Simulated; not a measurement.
# WCl+ (quintet): one geometry, many settings

What do other methods and options give for WCl+ (quintet) at this geometry, and how long do they take?

The runs use an electronic-structure code, Gaussian basis; the settings change from run to run.

12 further runs of the same task are left out: 2 for a known fault of the program, 1 that didn't finish, 9 set aside as unsound or not needed. Runs told in other sessions of the task aren't counted.

## 1. The geometry

The geometry is a PBE0/def2-TZVP stationary point (not a proven minimum) of the parent state, kept for this charge and spin. No spin-orbit coupling is included. Elements past krypton take def2 core potentials.

2 atoms, charge 1, spin multiplicity 5.

Atoms are counted from 1 here; the program's logs count them from 0.

Bond lengths: W1–Cl2 2.275 Å.

## 2. HF (ROHF)/def2-SVP

Contents of in.yaml:

```yaml
crystal:
  periodic: [false, false, false]
  atoms:
    - {symbol: W, position_ang: [0.000000, 0.000000, 0.000000]}
    - {symbol: Cl, position_ang: [0.000000, 0.000000, 2.275000]}
basis:
  gaussian: {orbitals: def2-SVP}
total_charge: 1
magnetization: {spin_polarized: false, initial_magnetization: 4}
hamiltonian: {xc: hf}
output: {orbitals: {seedname: orbitals}}
```

The run is started by

```bash
dft run in.yaml --threads 1 --pin off --events-out ev --progress --plain --max-ram 2393MiB
```

Output:

```text
Functional definition: HF
  name "HF"
  cite "Fock, Z. Phys. 61, 126 (1930) doi:10.1007/BF01340294"
  parent pbe
  exchange = exact_x
  correlation = 0
475 factors; integrals over basis functions are off by at most 1.2e-3 eV
mean field evaluation 1: about -14295.8419 eV, gradient 2.7e1 eV
mean field evaluation 2: about -14295.8499 eV, gradient 2.7e1 eV
mean field evaluation 4: about -14298.8269 eV, gradient 3.0e0 eV
mean field evaluation 8: about -14298.9676 eV, gradient 2.6e-1 eV
mean field evaluation 16: about -14285.5307 eV, gradient 2.8e2 eV
mean field evaluation 32: about -14298.5240 eV, gradient 2.0e-1 eV
mean field evaluation 64: about -14298.4747 eV, gradient 3.4e-1 eV
mean field evaluation 96: about -14298.1991 eV, gradient 4.7e0 eV
mean field evaluation 128: about -14298.5255 eV, gradient 1.4e-1 eV
mean field -14298.96857314 eV, -525.4774028739 hartree, gradient 7.1e-6 eV, S^2 6.000000; 4 other end points of the search recorded, 0 dependent functions left out
reference -14298.96857314 eV, -525.4774028739 hartree; 17, 13 occupied and 33, 37 virtual orbitals, 475 factors
Total energy: -14298.96857314 eV, -525.4774028739 hartree
```

Wall time 1.2 s (1 thread of Arm Neoverse V1, shared host).

## 3. NEVPT2(4,5)/def2-SVP

in.yaml: that of step 2 with these lines changed.

```diff
@@ -9,3 +9,3 @@
 magnetization: {spin_polarized: false, initial_magnetization: 4}
-hamiltonian: {xc: hf}
-output: {orbitals: {seedname: orbitals}}
+correlation: {method: sc_nevpt2, electrons: outside_noble_gas, active_space: {window: {electrons: 4, orbitals: 5}, states: [{multiplicity: 5, weights: [0.5, 1]}]}}
+output: {forces: true}
```

Same command.

Output, shortened:

```text
Functional definition: HF
  name "HF"
  cite "Fock, Z. Phys. 61, 126 (1930) doi:10.1007/BF01340294"
  parent pbe
[...]
857 factors; integrals over basis functions are off by at most 2.4e-7 eV
[...]
mean field -14298.96865433 eV, -525.4774058575 hartree, gradient 8.1e-6 eV, S^2 6.000000; 17 other end points of the search recorded, 0 dependent functions left out
reference -14298.96865433 eV, -525.4774058575 hartree; 17, 13 occupied and 33, 37 virtual orbitals, 857 factors
state -14298.90364682 eV, -525.4750168756 hartree
state -14298.90364682 eV, -525.4750168756 hartree
state -14298.90364682 eV, -525.4750168756 hartree; corrected -14304.12505763 eV, -525.6669001839 hartree
state -14298.90364682 eV, -525.4750168756 hartree; corrected -14304.12505763 eV, -525.6669001838 hartree
an earlier search ended where averaged states of different weights were degenerate, so these states were given the mean of their weights and the orbitals were optimised with it
[...]
Total energy: -14304.12505763 eV, -525.6669001838 hartree
Atom 0 at     0.000000     0.000000     0.000000 Å, force    -0.000000     0.000000     1.800047 eV/Å
Atom 1 at     0.000000     0.000000     2.275000 Å, force     0.000000    -0.000000    -1.800047 eV/Å
Dipole moment:     0.000000    -0.000000    -0.837958 e Å
```

Wall time 8 s (1 thread of Arm Neoverse V1, shared host).

From the report: 1 determinant; active occupations (of the averaged states) 1.00, 1.00, 1.00, 0.50, 0.50.

## 4. MP2 on UHF/def2-mTZVP

Contents of in.yaml:

```yaml
crystal:
  periodic: [false, false, false]
  atoms:
    - {symbol: W, position_ang: [0.000000, 0.000000, 0.000000]}
    - {symbol: Cl, position_ang: [0.000000, 0.000000, 2.275000]}
basis:
  gaussian: {orbitals: def2-mTZVP}
total_charge: 1
magnetization: {spin_polarized: true, initial_magnetization: 4}
hamiltonian: {pseudopotentials: {relativity: scalar}}
correlation: {method: mp2, electrons: outside_noble_gas}
```

The command is unchanged.

Output, shortened:

```text
Functional definition: HF
  name "HF"
  cite "Fock, Z. Phys. 61, 126 (1930) doi:10.1007/BF01340294"
  parent pbe
[...]
595 factors; integrals over basis functions are off by at most 3.5e-4 eV
[...]
mean field -14336.90140189 eV, -526.8714086187 hartree, gradient 7.3e-7 eV, S^2 6.048535; 18 other end points of the search recorded, 0 dependent functions left out
9 core orbitals not correlated: weight in the atoms' cores, before any rotation towards them, 0.998 or more for the frozen orbitals, at most 0.001 for the correlated occupied ones
reference -14336.90140189 eV, -526.8714086187 hartree; 8, 4 occupied and 41, 45 virtual orbitals, 595 factors
second order -4.85042715 eV of doubles, -0.00000000 eV of singles
Total energy: -14341.75182904 eV, -527.0496585289 hartree
Relativity: scalar
```

Run time: 4.9 s. Hardware: 1 thread of Arm Neoverse V1, shared host.

From the report: ⟨S²⟩ of the determinant 6.049 (pure quintet: 6.00).

## 5. CCSD/def2-mTZVP

in.yaml: that of step 4 with these lines changed.

```diff
@@ -9,3 +9,3 @@
 magnetization: {spin_polarized: true, initial_magnetization: 4}
-hamiltonian: {pseudopotentials: {relativity: scalar}}
-correlation: {method: mp2, electrons: outside_noble_gas}
+hamiltonian: {xc: {name: B3LYP}}
+correlation: {method: ccsd, electrons: valence}
```

The command is unchanged.

Output, shortened:

```text
Functional definition: B3LYP
  name "B3LYP"
  cite "Stephens, Devlin, Chabalowski & Frisch, J. Phys. Chem. 98, 11623 (1994) doi:10.1021/j100096a001"
  cite "Becke, Phys. Rev. A 38, 3098 (1988) doi:10.1103/PhysRevA.38.3098"
  cite "Lee, Yang & Parr, Phys. Rev. B 37, 785 (1988) doi:10.1103/PhysRevB.37.785"
  cite "Vosko, Wilk & Nusair, Can. J. Phys. 58, 1200 (1980) doi:10.1139/p80-159"
[...]
595 factors; integrals over basis functions are off by at most 3.5e-4 eV
[...]
mean field -14338.90026183 eV, -526.9448653665 hartree, gradient 1.7e-6 eV, S^2 6.030124; 10 other end points of the search recorded, 0 dependent functions left out
5 core orbitals not correlated: weight in the atoms' cores, before any rotation towards them, 1.000 or more for the frozen orbitals, at most 0.000 for the correlated occupied ones
reference -14302.20903607 eV, -525.5964876900 hartree; 12, 8 occupied and 41, 45 virtual orbitals, 595 factors
second order -8.69323740 eV of doubles, -0.49573682 eV of singles
cycle   1  -8.68870296 eV  change    4.6e-1 eV  update   1.5e-1
[...]
cycle  13  -9.08844404 eV  change   -1.1e-5 eV  update   1.5e-5
Total energy: -14311.29748011 eV, -525.9304818482 hartree
```

Wall time 17 s (1 thread of Arm Neoverse V1, shared host).

From the report: ⟨S²⟩ of the determinant 6.030 (pure quintet: 6.00); correlation -9.0884 eV; T1 0.019; largest double amplitude 0.04. The orbitals are Kohn-Sham ones, so correlation energy and T1 don't compare with those on Hartree-Fock orbitals.

## 6. CCSD(T) on UHF/def2-SVP

Contents of in.yaml:

```yaml
crystal:
  periodic: [false, false, false]
  atoms:
    - {symbol: W, position_ang: [0.000000, 0.000000, 0.000000]}
    - {symbol: Cl, position_ang: [0.000000, 0.000000, 2.275000]}
basis:
  gaussian: {orbitals: def2-SVP}
total_charge: 1
magnetization: {spin_polarized: true, initial_magnetization: 4}
correlation: {method: ccsd_t, electrons: valence, diis_vectors: 12}
scf: {lower_state_search: full}
output: {forces: true}
```

Launched as before.

Output, shortened:

```text
Functional definition: HF
  name "HF"
  cite "Fock, Z. Phys. 61, 126 (1930) doi:10.1007/BF01340294"
  parent pbe
[...]
475 factors; integrals over basis functions are off by at most 1.2e-3 eV
[...]
mean field -14299.17078944 eV, -525.4848341857 hartree, gradient 2.0e-6 eV, S^2 6.040694; 29 other end points of the search recorded, 0 dependent functions left out
determinant -14299.17078944 eV, -525.4848341857 hartree, with singles and doubles -14308.04747688 eV, -525.8110464324 hartree
determinant -14298.70455695 eV, -525.4677004580 hartree, with singles and doubles -14307.19351662 eV, -525.7796639717 hartree
determinant -14298.64594357 eV, -525.4655464558 hartree, with singles and doubles -14307.37338370 eV, -525.7862739651 hartree
determinant -14297.22127304 eV, -525.4131907794 hartree, with singles and doubles -14306.19560863 eV, -525.7429915294 hartree
[...]
determinant -14295.76577230 eV, -525.3597021141 hartree, with singles and doubles -14304.17600163 eV, -525.6687723413 hartree
5 core orbitals not correlated: weight in the atoms' cores, before any rotation towards them, 1.000 or more for the frozen orbitals, at most 0.000 for the correlated occupied ones
reference -14299.17078944 eV, -525.4848341857 hartree; 12, 8 occupied and 33, 37 virtual orbitals, 475 factors
second order -8.43702954 eV of doubles, -0.00000000 eV of singles
cycle   1  -8.87952644 eV  change   -2.8e-3 eV  update   3.0e-3
[...]
cycle  13  -8.88201457 eV  change    9.7e-8 eV  update   2.4e-7
perturbative correction -0.31273892 eV, -0.0114929432 hartree
[...]
Total energy: -14308.36554292 eV, -525.8227351439 hartree
Atom 0 at     0.000000     0.000000     0.000000 Å, force     0.000000    -0.000000     1.579151 eV/Å
Atom 1 at     0.000000     0.000000     2.275000 Å, force    -0.000000     0.000000    -1.579151 eV/Å
Dipole moment:     0.000000     0.000000    -0.675486 e Å
```

It took 30 s on 1 thread of Arm Neoverse V1, shared host.

From the report: ⟨S²⟩ of the determinant 6.041 (pure quintet: 6.00); correlation -9.1948 eV; T1 0.030; largest double amplitude 0.04.

## 7. The runs in one table

| level | correlated | functions | energy (eV) | time |
| --- | --- | --- | --- | --- |
| HF (ROHF)/def2-SVP |  | 50 | -14298.9686 | 1.2 s |
| NEVPT2(4,5)/def2-SVP (mean of several states) | outside noble gas | 50 | -14304.1251 | 8 s |
| MP2 on UHF/def2-mTZVP (relativity set) | outside noble gas | 58 | -14341.7518 | 4.9 s |
| CCSD/def2-mTZVP (on B3LYP orbitals) | valence | 58 | -14311.2975 | 17 s |
| CCSD(T) on UHF/def2-SVP | valence | 50 | -14308.3655 | 30 s |

## 8. Outcome

```
quantity                          value
    runs                              5
quickest      HF (ROHF)/def2-SVP, 1.2 s
 slowest  CCSD(T) on UHF/def2-SVP, 30 s
```

What this shows: Total energies in different bases, with other cores or another treatment of relativity can't be set against each other. CCSD(T) on UHF/def2-SVP took 24 times as long as HF (ROHF)/def2-SVP; the jobs differ in more than the method.
